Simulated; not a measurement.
**SnH8N2F6: checks on the settings of a gradient run**

More tests of how the quadrupolar parameters of SnH8N2F6 respond to changes of cell, atoms or settings. The cell is a computed entry of the Materials Project. Its positions were relaxed in an earlier run. Planned: a check of total_charge with ecutrho_ratio; a check of ecutrho_ratio.

Computed with an electronic-structure code (DFT, PBE, plane-wave PAW, default files, scalar-relativistic, as far as a step names no other, unless a step's input says otherwise).

### 1 The structure to begin with

The structure is trigonal, space group P-3m1 (No. 164). Conventional cell: a = 6.286 Å, b = 6.286 Å, c = 4.841 Å, α = 90.00°, β = 90.00°, γ = 120.00°. Around Sn (site symmetry -3m) lie 6 F at 2.01 Å. H (site symmetry 3m) has 1 N at 1.03 Å as nearest neighbours. Around H (site symmetry m) lie 1 N at 1.04 Å. Around N (site symmetry 3m) lie 4 H at 1.03 to 1.04 Å. Around F (site symmetry m) lie 1 H at 1.87 Å and 1 Sn at 2.01 Å.

Structure file:

```
CELL_PARAMETERS angstrom
6.28644 0.00000 0.00000
-3.14322 5.44421 0.00000
0.00000 0.00000 4.84069
ATOMIC_POSITIONS crystal
Sn 0.00000 0.00000 0.00000
H 0.33333 0.66667 0.84677
H 0.66667 0.33333 0.15323
H 0.51067 0.75533 0.55747
H 0.24467 0.75533 0.55747
H 0.24467 0.48933 0.55747
H 0.75533 0.24467 0.44253
H 0.48933 0.24467 0.44253
H 0.75533 0.51067 0.44253
N 0.33333 0.66667 0.63487
N 0.66667 0.33333 0.36512
F 0.30497 0.15249 0.76727
F 0.84751 0.15249 0.76727
F 0.84751 0.69503 0.76727
F 0.15249 0.84751 0.23273
F 0.69503 0.84751 0.23273
F 0.15249 0.30497 0.23273
```

The earlier run gave: gap on the mesh 5.13 eV, largest force 0.120 eV/Å, pressure 0.0 GPa.

Like atoms gathered into sites:

| site | atoms | first shell | V_zz (10²¹ V/m²) | η | C_Q (MHz) |
| --- | --- | --- | --- | --- | --- |
| Sn | 1 | 6 F at 2.01 Å | 1.37 | 0.00 | – |
| H2 | 2, 3 | 1 N at 1.03 Å | 3.24 | 0.00 | 0.224 (²H) |
| H4 | 4, 5, 6, 7, … | 1 N at 1.04 Å; also 1 F at 1.87 Å | 2.85 | 0.02 | 0.197 (²H) |
| N | 10, 11 | 4 H at 1.03–1.04 Å | 0.79 | 0.00 | 0.392 (¹⁴N) |
| F | 12, 13, 14, 15, … | 1 Sn at 2.01 Å; also 3 H at 1.87–2.54 Å | 12.28 | 0.02 | – |

C_Q = eQV_zz/h, which is 24.18 MHz for Q = 1 b and V_zz = 10²¹ V/m²; η = (V_xx − V_yy)/V_zz. Quadrupole moments are those of Pyykkö's year-2017 table. A dash under C_Q marks elements without a common quadrupolar isotope.

### 2 Trying other settings (total_charge = 1, basis.ecutrho_ratio = 6)

input.yaml reads:

```yaml
crystal:
  lattice:
    - [6.2864366276, 0.0, 0.0]
    - [-3.1432183138, 5.4442138188, 0.0]
    - [0.0, 0.0, 4.840694]
  atoms:
    - { symbol: Sn, position: [0.0, 0.0, 0.0] }
    - { symbol: H, position: [0.3333333333, 0.6666666667, 0.84677] }
    - { symbol: H, position: [0.6666666667, 0.3333333333, 0.15323] }
    - { symbol: H, position: [0.510666, 0.755333, 0.557473] }
    - { symbol: H, position: [0.244667, 0.755333, 0.557473] }
    - { symbol: H, position: [0.244667, 0.489334, 0.557473] }
    - { symbol: H, position: [0.755333, 0.244667, 0.442527] }
    - { symbol: H, position: [0.489334, 0.244667, 0.442527] }
    - { symbol: H, position: [0.755333, 0.510666, 0.442527] }
    - { symbol: "N", position: [0.3333333333, 0.6666666667, 0.634875] }
    - { symbol: "N", position: [0.6666666667, 0.3333333333, 0.365125] }
    - { symbol: F, position: [0.304971, 0.1524855, 0.767268] }
    - { symbol: F, position: [0.8475145, 0.1524855, 0.767268] }
    - { symbol: F, position: [0.8475145, 0.695029, 0.767268] }
    - { symbol: F, position: [0.1524855, 0.8475145, 0.232732] }
    - { symbol: F, position: [0.695029, 0.8475145, 0.232732] }
    - { symbol: F, position: [0.1524855, 0.304971, 0.232732] }
kpoints:
  mp_grid: { grid: [4, 4, 4] }
scf:
  occupations: { method: fermi_dirac, width: 0.02 }
hamiltonian:
  xc: pbe
  pseudopotentials: { kind: paw }
output:
  forces: true
  stress: true
  populations: true
  efg:
    quadrupole_moments_barn: { Sn: -0.132, H: 0.00285783, "N": 0.02044 }
    contact_densities: true
total_charge: 1
basis:
  ecutrho_ratio: 6
```

Run with:

```
dft run input.yaml --threads 1 --pin off --max-ram 3072MiB --backend cpu --events-out ev --progress --plain --runs-dir out
```

Log:

```text
Warning: RAYON_NUM_THREADS=1 ignored (pool sized by the plan → 1); use --threads N
Sn: output.efg is read without spin–orbit coupling, which moves field gradients at and beside such atoms by some per cent and up to a factor of two; PAW files take it under magnetization.noncollinear and magnetization.spin_orbit
Engine: dft, x86_64-unknown-linux-gnu
Pseudopotentials: kind: paw
Pseudopotential: Sn, paw, valence charge 14, recommended cutoff 420 eV (normal), Sn.paw
Pseudopotential: H, paw, valence charge 1, recommended cutoff 420 eV (normal), H.paw
Pseudopotential: N, paw, valence charge 5, recommended cutoff 420 eV (normal), N.paw
Pseudopotential: F, paw, valence charge 7, recommended cutoff 420 eV (normal), F.paw
Functional definition: PBE
  parameter kappa = 0.804
  parameter beta = 0.06672455060314922
  exchange = pbe_x(kappa = kappa, mu = beta*pi^2/3)
  correlation = pbe_c(beta = beta)
Crystal: 17 atoms, lattice volume = 165.671 Å³
Basis set: ecut = 420 eV, 3233 PW (Γ), exchange–correlation on 108×108×80 points (8 copies of the dense FFT grid, shifted against one another)
Bands: 54, of which v1, the nominal top of the filled ones, is band 37 counted from 1 (36 counted from 0)
Symmetry: 12 space group operations
Space group: P-3m1 (ITA 164), of the structure as read, at distance tolerance 5.5e-5 Å
k-points: 13 of 64
Non-local potential: Sn, projectors of the file, l = 0: 2, l = 1: 2, l = 2: 2, l = 3: 2
Non-local potential: H, projectors of the file, l = 0: 2, l = 1: 1
Non-local potential: N, projectors of the file, l = 0: 2, l = 1: 2, l = 2: 1
Non-local potential: F, projectors of the file, l = 0: 2, l = 1: 2, l = 2: 1
PAW form: soft (Blöchl's): semilocal exchange-correlation on the pseudo side does not see the compensation charge
PAW one-centre angular grid: Sn, 590 points (default); XC on 64 Gauss nodes
PAW one-centre angular grid: H, 110 points (default); XC on 64 Gauss nodes
PAW one-centre angular grid: N, 110 points (default); XC on 64 Gauss nodes
PAW one-centre angular grid: F, 110 points (default); XC on 64 Gauss nodes
Initial density: superposition of atomic densities (neutral atoms scaled as one to the charged cell's electrons: chi_scale 0, normalization atom), corrected by the library's trained network
Initial wavefunctions: pseudopotential atomic-orbital guess
Functional: x = pbe(κ = 0.804, μ = 0.2195149727645171), c = pbe(β = 0.06672455060314922)
SCF iter   1: F=—  HF=-11775.812233 eV  |F-HF|=—  |Δ(HF+E_count)|=         —  Δρ=2.65e-2  dr2=8.53e-1  ethr=1.77e-3  ⟨swp⟩=6.0  Hψ=3136  notcnv=0  defer=28
preconditioner: auto → LDOS  [metal: Δε(μ)=0.002 eV  Ē_g=20.179 eV  σ=0.020 eV  W_gap=0.03  n_scr=32 (ndim 8)  ℏωp=24.6 eV  f_vac=0.155  D(μ)=28.82/eV (n_scr^D=488)  β→1.0]
SCF iter   2: F=—  HF=-11775.529676 eV  |F-HF|=—  |Δ(HF+E_count)|=   2.83e-1  Δρ=1.57e-2  dr2=2.51e-1  ethr=1.17e-3  ⟨swp⟩=3.0  Hψ=1487  notcnv=0  defer=126
SCF iter   3: F=—  HF=-11775.441280 eV  |F-HF|=—  |Δ(HF+E_count)|=   8.84e-2  Δρ=3.86e-3  dr2=1.48e-2  ethr=3.44e-4  ⟨swp⟩=3.0  Hψ=1240  notcnv=0  defer=126
SCF iter   4: F=—  HF=-11775.440133 eV  |F-HF|=—  |Δ(HF+E_count)|=   1.15e-3  Δρ=1.99e-3  dr2=3.16e-3  ethr=2.03e-5  ⟨swp⟩=2.0  Hψ=1111  notcnv=0  defer=126
SCF iter   5: F=—  HF=-11775.439986 eV  |F-HF|=—  |Δ(HF+E_count)|=   1.47e-4  Δρ=1.15e-3  dr2=8.71e-4  ethr=4.33e-6  ⟨swp⟩=3.0  Hψ=1139  notcnv=0  defer=126
SCF iter   6: F=—  HF=-11775.439816 eV  |F-HF|=—  |Δ(HF+E_count)|=   1.70e-4  Δρ=2.21e-4  dr2=4.69e-5  ethr=1.19e-6  ⟨swp⟩=2.3  Hψ=902  notcnv=0  defer=126
SCF iter   7: F=—  HF=-11775.439855 eV  |F-HF|=—  |Δ(HF+E_count)|=   3.91e-5  Δρ=5.56e-5  dr2=3.41e-6  ethr=6.43e-8  ⟨swp⟩=2.4  Hψ=1086  notcnv=0  defer=126
SCF iter   8: F=—  HF=-11775.439855 eV  |F-HF|=—  |Δ(HF+E_count)|=   4.83e-7  Δρ=1.68e-5  dr2=3.39e-7  ethr=4.68e-9  ⟨swp⟩=2.0  Hψ=919  notcnv=0  defer=126
SCF iter   9: F=-11775.439855 eV  HF=-11775.439855 eV  |F-HF|=2.99e-9  |Δ(HF+E_count)|=   1.34e-7  Δρ=3.41e-6  dr2=1.25e-8  ethr=1.37e-10  ⟨swp⟩=11.9  Hψ=3880  notcnv=0
SCF 1 converged in 9 iterations: F = -11775.439855 eV  dr2 = 1.25e-8
SCF converged after 9 iterations
Free energy (F): -11775.439855 eV
Harris-Foulkes:  -11775.439855 eV  (|F-HF|=2.99e-9)
Internal energy: -11775.404435 eV  (E = F + TS)
E sigma→0 (E₀):  -11775.422145 eV
Entropy (-TS):   -0.035421 eV (-2.084 meV/atom)
Fermi energy:    -1.408733 eV
--- Per-component energies (eV) ---
  E_band       = -662.078146
  E_kinetic    = 1782.290462
  E_local      = -6589.270694  (includes V_loc(G=0)·N_el)
  E_nonlocal   = 515.807114
  E_hartree    = 2688.077622
  E_xc         = -1035.473067
  E_vxc        = -932.546327  (∫ρ·V_xc dr)
  E_paw        = -5610.664482  (= ΣΔE_a)
  E_vpaw       = -814.516690  (= ΣTr[D̂ρ^β])
  E_aug_tail   = 0.002209  (compensation charges beyond the density's cutoff)
  E_ewald      = -3526.173598
  E_smearing   = -0.035421  (= −TS)
  E_closure    = 0.000000  (closes the sum)
  E_deformation_potential = 8.748626  (in the stress; not in F)
  Σ components = -11775.439855   (vs F -11775.439855, Δ=0.00e0)
--- Forces (eV/Å), atoms counted from 1 ---
  atom   1  Sn     0.00000000    -0.00000000     0.00000000
  atom   2  H      0.00000000     0.00000000     0.04504929
  atom   3  H     -0.00000000    -0.00000000    -0.04504929
  atom   4  H     -0.13562525    -0.07830327     0.11759969
  atom   5  H      0.13562525    -0.07830327     0.11759969
  atom   6  H      0.00000000     0.15660655     0.11759969
  atom   7  H     -0.13562525     0.07830327    -0.11759969
  atom   8  H      0.13562525     0.07830327    -0.11759969
  atom   9  H     -0.00000000    -0.15660655    -0.11759969
  atom  10  N     -0.00000000     0.00000000    -0.07627853
  atom  11  N      0.00000000    -0.00000000     0.07627853
  atom  12  F     -0.12815141    -0.07398825     0.09992575
  atom  13  F      0.12815141    -0.07398825     0.09992575
  atom  14  F      0.00000000     0.14797650     0.09992575
  atom  15  F     -0.12815141     0.07398825    -0.09992575
  atom  16  F      0.12815141     0.07398825    -0.09992575
  atom  17  F     -0.00000000    -0.14797650    -0.09992575
  max |Σ_I F_I| component: 2.78e-17 eV/Å
--- Stress (GPa, compression-positive) ---
        1.890328      -0.000000       0.000000
       -0.000000       1.890328       0.000000
        0.000000       0.000000       2.183714
  P = ⅓ Tr σ = 1.9881 GPa (19.881 kbar)
--- PAW observables at the nuclei: V_zz in 10²¹ V/m², potentials from the cell's mean, atoms counted from 1 ---
  atom   1  Sn V_zz =    +1.468865   η = 0.0000   by run symmetry: allowed   C_q = -4.6882 MHz
            electrostatic potential = -8163.824126 V   contact ρ = 1236214.397184 e/Å³
  atom   2  H  V_zz =    +3.256926   η = 0.0000   by run symmetry: allowed   C_q = +0.2251 MHz
            electrostatic potential = -35.118054 V   contact ρ = 3.043814 e/Å³
  atom   3  H  V_zz =    +3.256926   η = 0.0000   by run symmetry: allowed   C_q = +0.2251 MHz
            electrostatic potential = -35.118054 V   contact ρ = 3.043814 e/Å³
  atom   4  H  V_zz =    +2.919150   η = 0.0092   by run symmetry: allowed   C_q = +0.2017 MHz
            electrostatic potential = -35.106194 V   contact ρ = 2.962728 e/Å³
  atom   5  H  V_zz =    +2.919150   η = 0.0092   by run symmetry: allowed   C_q = +0.2017 MHz
            electrostatic potential = -35.106194 V   contact ρ = 2.962728 e/Å³
  atom   6  H  V_zz =    +2.919150   η = 0.0092   by run symmetry: allowed   C_q = +0.2017 MHz
            electrostatic potential = -35.106194 V   contact ρ = 2.962728 e/Å³
  atom   7  H  V_zz =    +2.919150   η = 0.0092   by run symmetry: allowed   C_q = +0.2017 MHz
            electrostatic potential = -35.106194 V   contact ρ = 2.962728 e/Å³
  atom   8  H  V_zz =    +2.919150   η = 0.0092   by run symmetry: allowed   C_q = +0.2017 MHz
            electrostatic potential = -35.106194 V   contact ρ = 2.962728 e/Å³
  atom   9  H  V_zz =    +2.919150   η = 0.0092   by run symmetry: allowed   C_q = +0.2017 MHz
            electrostatic potential = -35.106194 V   contact ρ = 2.962728 e/Å³
  atom  10  N  V_zz =    +0.605751   η = 0.0000   by run symmetry: allowed   C_q = +0.2994 MHz
            electrostatic potential = -506.921619 V   contact ρ = 1410.598304 e/Å³
  atom  11  N  V_zz =    +0.605751   η = 0.0000   by run symmetry: allowed   C_q = +0.2994 MHz
            electrostatic potential = -506.921619 V   contact ρ = 1410.598304 e/Å³
  atom  12  F  V_zz =    +8.026971   η = 0.1165   by run symmetry: allowed
            electrostatic potential = -732.962912 V   contact ρ = 3129.470351 e/Å³
  atom  13  F  V_zz =    +8.026971   η = 0.1165   by run symmetry: allowed
            electrostatic potential = -732.962912 V   contact ρ = 3129.470351 e/Å³
  atom  14  F  V_zz =    +8.026971   η = 0.1165   by run symmetry: allowed
            electrostatic potential = -732.962912 V   contact ρ = 3129.470351 e/Å³
  atom  15  F  V_zz =    +8.026971   η = 0.1165   by run symmetry: allowed
            electrostatic potential = -732.962912 V   contact ρ = 3129.470351 e/Å³
  atom  16  F  V_zz =    +8.026971   η = 0.1165   by run symmetry: allowed
            electrostatic potential = -732.962912 V   contact ρ = 3129.470351 e/Å³
  atom  17  F  V_zz =    +8.026971   η = 0.1165   by run symmetry: allowed
            electrostatic potential = -732.962912 V   contact ρ = 3129.470351 e/Å³
--- Band table (eV; the first three rows and the last of 13) ---
  k-point 0: bands = ["-21.7534", "-21.7534", "-21.5391", "-21.0474", "-21.0474", "-20.9592", "-19.2000", "-19.1911", "-19.1911", "-18.2348", "-18.2348", "-16.1197", "-16.0495", "-6.5246", "-5.6892", "-5.6584", "-5.6584", "-5.5347", "-5.5347", "-5.3238", "-3.6594", "-3.6383", "-3.6383", "-2.7284", "-2.2809", "-2.2809", "-2.0212", "-2.0212", "-1.9178", "-1.8551", "-1.8551", "-1.7523", "-1.7523", "-1.5947", "-1.4224", "-1.4224", "-1.3659", "4.2264", "8.3280", "9.1894", "9.4160", "9.4160", "10.3086", "10.4016", "11.3640", "11.3640", "12.3108", "12.3108", "12.6183", "12.6183", "12.6189", "13.2274", "13.2274", "13.2712"]
  k-point 1: bands = ["-21.7689", "-21.7689", "-21.4921", "-21.0236", "-21.0236", "-21.0099", "-19.1981", "-19.1913", "-19.1913", "-18.2435", "-18.2435", "-16.1181", "-16.0516", "-6.4793", "-5.8352", "-5.7752", "-5.7752", "-5.5082", "-5.5082", "-5.2685", "-3.6527", "-3.5064", "-3.5064", "-2.5540", "-2.3813", "-2.3813", "-1.9170", "-1.9170", "-1.8588", "-1.8519", "-1.8494", "-1.8494", "-1.7892", "-1.7892", "-1.4311", "-1.3989", "-1.3989", "4.6385", "8.0448", "9.3421", "9.5554", "9.5554", "10.0883", "11.0145", "11.0145", "11.0691", "12.0772", "12.2594", "12.2594", "12.7117", "12.7117", "13.0147", "13.0147", "14.1367"]
  k-point 2: bands = ["-21.7836", "-21.7836", "-21.4322", "-21.0733", "-21.0005", "-21.0005", "-19.1962", "-19.1915", "-19.1915", "-18.2523", "-18.2523", "-16.1163", "-16.0541", "-6.4572", "-5.8888", "-5.8477", "-5.8477", "-5.5259", "-5.5259", "-5.2921", "-3.5886", "-3.3553", "-3.3553", "-2.4559", "-2.4559", "-2.4052", "-2.1167", "-1.9246", "-1.9246", "-1.9126", "-1.9126", "-1.7721", "-1.6486", "-1.6486", "-1.5238", "-1.4190", "-1.4190", "5.0778", "7.8639", "9.1161", "10.0305", "10.0305", "10.2514", "10.2514", "10.3830", "11.4578", "12.2364", "12.5372", "12.5372", "12.5917", "12.5917", "12.8477", "12.8477", "13.9638"]
  k-point 12: bands = ["-21.7959", "-21.7878", "-21.4118", "-21.0428", "-21.0185", "-21.0060", "-19.1962", "-19.1915", "-19.1914", "-18.2709", "-18.2589", "-16.0916", "-16.0766", "-6.3632", "-5.8392", "-5.8224", "-5.7559", "-5.6083", "-5.6063", "-4.9596", "-3.6638", "-3.5809", "-3.5178", "-2.5771", "-2.3982", "-2.1413", "-2.0893", "-1.9971", "-1.9920", "-1.9608", "-1.9078", "-1.8569", "-1.6621", "-1.6282", "-1.6008", "-1.4878", "-1.4458", "5.1865", "8.7780", "9.0729", "9.4311", "9.7179", "10.1480", "10.8196", "10.9419", "11.7253", "11.8115", "11.9517", "12.1125", "12.5755", "12.8310", "13.4968", "13.5575", "14.1590"]
--- Löwdin populations: 17 sites ---
  site symbol       q [e]
     0     Sn     11.9153
     1      H      0.6239
     2      H      0.6239
     3      H      0.6377
     4      H      0.6377
     5      H      0.6377
     6      H      0.6377
     7      H      0.6377
     8      H      0.6377
     9      N      5.4614
    10      N      5.4614
    11      F      7.4317
    12      F      7.4317
    13      F      7.4317
    14      F      7.4317
    15      F      7.4317
    16      F      7.4317
  spilling = 0.006816 (of n_electrons = 73.000000)
```

Run time: 11 s. Hardware: 1 thread of an x86-64 CPU, shared host; peak memory 0.62 GiB.

At the end: no gap over 0.1 eV on the mesh, largest force 0.196 eV/Å, pressure 2.0 GPa. The extra charge sits in the bands of this small cell, so the Fermi level lies in a band.

What changed since step 1 (V_zz in 10²¹ V/m²):

```
site          atoms  V_zz, PBE  V_zz, new settings  η, PBE  η, new settings
  Sn              1       1.37                1.47    0.00             0.00
  H2           2, 3       3.24                3.26    0.00             0.00
  H4     4, 5, 6, …       2.85                2.92    0.02             0.01
   N         10, 11       0.79                0.61    0.00             0.00
   F  12, 13, 14, …      12.28                8.03    0.02             0.12
```

The sizes of the gradients above 0.15 moved by 7 % in the median, 35 % at the site that moves most (small gradients counted from 0.15; F, 12.28 to 8.03).

[end of part 1 of 2]
